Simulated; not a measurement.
Program: an electronic-structure code.

input.yaml

```yaml
crystal:
  lattice:
    - [6.6355, 0.0, 0.0]
    - [0.0, 6.6355, 0.0]
    - [0.0, 0.0, 5.989]
  atoms:
    - { symbol: Zr, position: [-0.05054157, 0.51905278, 0.22610044] }
    - { symbol: Zr, position: [0.02089253, 0.01373869, -0.01328499] }
    - { symbol: Si, position: [0.5293523, -0.01101386, 0.2346094] }
    - { symbol: Si, position: [0.0214633, 0.01310437, 0.48130329] }
    - { symbol: O, position: [0.52638635, 0.2893902, 0.77858149] }
    - { symbol: O, position: [0.69853522, 0.0023587, 0.04172762] }
    - { symbol: O, position: [0.02441625, 0.20229892, 0.30526391] }
    - { symbol: O, position: [0.34708707, -0.11804037, 0.07771201] }
    - { symbol: O, position: [0.49485643, 0.18875859, 0.38137537] }
    - { symbol: O, position: [0.2084826, -0.02131818, 0.65515771] }
    - { symbol: O, position: [0.5614021, 0.82389889, 0.43331448] }
    - { symbol: O, position: [0.26328646, 0.57247334, 0.29576439] }
    - { symbol: Zr, position: [0.53199398, -0.0157705, 0.72206905] }
    - { symbol: Zr, position: [0.49323676, 0.49760788, 0.50694036] }
    - { symbol: Si, position: [-0.02741894, 0.49828536, 0.7525168] }
    - { symbol: Si, position: [0.40928514, 0.61222769, 0.05404991] }
    - { symbol: O, position: [-0.01776987, 0.83611017, 0.29719941] }
    - { symbol: O, position: [0.19256231, 0.41915684, 0.66419645] }
    - { symbol: O, position: [0.50591815, 0.67721516, 0.79758168] }
    - { symbol: O, position: [0.82260918, 0.50974812, 0.54352523] }
    - { symbol: O, position: [-0.00995998, 0.69304262, 0.9152441] }
    - { symbol: O, position: [0.62859438, 0.54389956, 0.17888709] }
    - { symbol: O, position: [-0.07912113, 0.33193079, 0.94347151] }
    - { symbol: O, position: [0.84482684, 0.02675749, 0.6689011] }
    - { symbol: Si, position: [0.30318862, 0.31348673, 0.91060338] }
basis:
  ecutwfc: 420.0
kpoints:
  mp_grid: { grid: [2, 2, 2] }
hamiltonian:
  xc: pbesol
  pseudopotentials: { kind: paw, paw: { folder: soft_1 } }
scf:
  occupations: { method: gaussian, width: 0.02 }
  lower_state_search: "off"
  max_iter: 85
neb:
  images: 7
  f_tol: 0.03
  initial_path: linear
  max_iterations: 8
  final_atoms:
    - { symbol: Zr, position: [-0.05052002, 0.48051206, 0.22598845] }
    - { symbol: Zr, position: [0.02096675, -0.01402138, -0.01363215] }
    - { symbol: Si, position: [0.52940917, 0.01084981, 0.23436566] }
    - { symbol: Si, position: [0.02141504, -0.01349059, 0.4810782] }
    - { symbol: O, position: [0.50575424, 0.32234586, 0.79721587] }
    - { symbol: O, position: [0.69853147, -0.00246954, 0.0413917] }
    - { symbol: O, position: [-0.01751945, 0.16359891, 0.29700092] }
    - { symbol: O, position: [0.34715539, 0.11797678, 0.07776731] }
    - { symbol: O, position: [0.56153354, 0.17585922, 0.43315344] }
    - { symbol: O, position: [0.20835361, 0.0206377, 0.6551581] }
    - { symbol: O, position: [0.49506988, 0.81105316, 0.38127267] }
    - { symbol: O, position: [0.26333915, 0.4272491, 0.29575648] }
    - { symbol: Zr, position: [0.53205039, 0.01526869, 0.72171729] }
    - { symbol: Zr, position: [0.49321045, 0.50218342, 0.50672056] }
    - { symbol: Si, position: [-0.02733162, 0.5013471, 0.75236153] }
    - { symbol: Si, position: [0.40945246, 0.38741759, 0.05376959] }
    - { symbol: O, position: [0.02400709, 0.7972727, 0.30506039] }
    - { symbol: O, position: [0.19260278, 0.58087234, 0.66432992] }
    - { symbol: O, position: [0.52627221, 0.71019084, 0.77869264] }
    - { symbol: O, position: [0.82270859, 0.48982485, 0.54334278] }
    - { symbol: O, position: [-0.07922319, 0.66763982, 0.94325024] }
    - { symbol: O, position: [0.62870141, 0.45577535, 0.17857556] }
    - { symbol: O, position: [-0.00969367, 0.30641843, 0.91480344] }
    - { symbol: O, position: [0.84470955, -0.02735752, 0.66858429] }
  order_check: true
```

Command:

```bash
$ dft run input.yaml --threads 2 --pin off --max-ram 5120MiB --backend cpu --events-out ev --progress --plain --runs-dir out
```

Q: What does the program answer?

A: The program refused the input.

```
Error: invalid value for `neb.final_atoms`: lists 24 atoms but crystal.atoms has 25 — the final endpoint must contain the same atoms in the same order
```

Time and hardware: the PBEsol path search behind this (25 atoms in its input) lasted 0.02 s of wall time on 2 threads of Arm Neoverse V2. The host was shared, and the program was a development build.
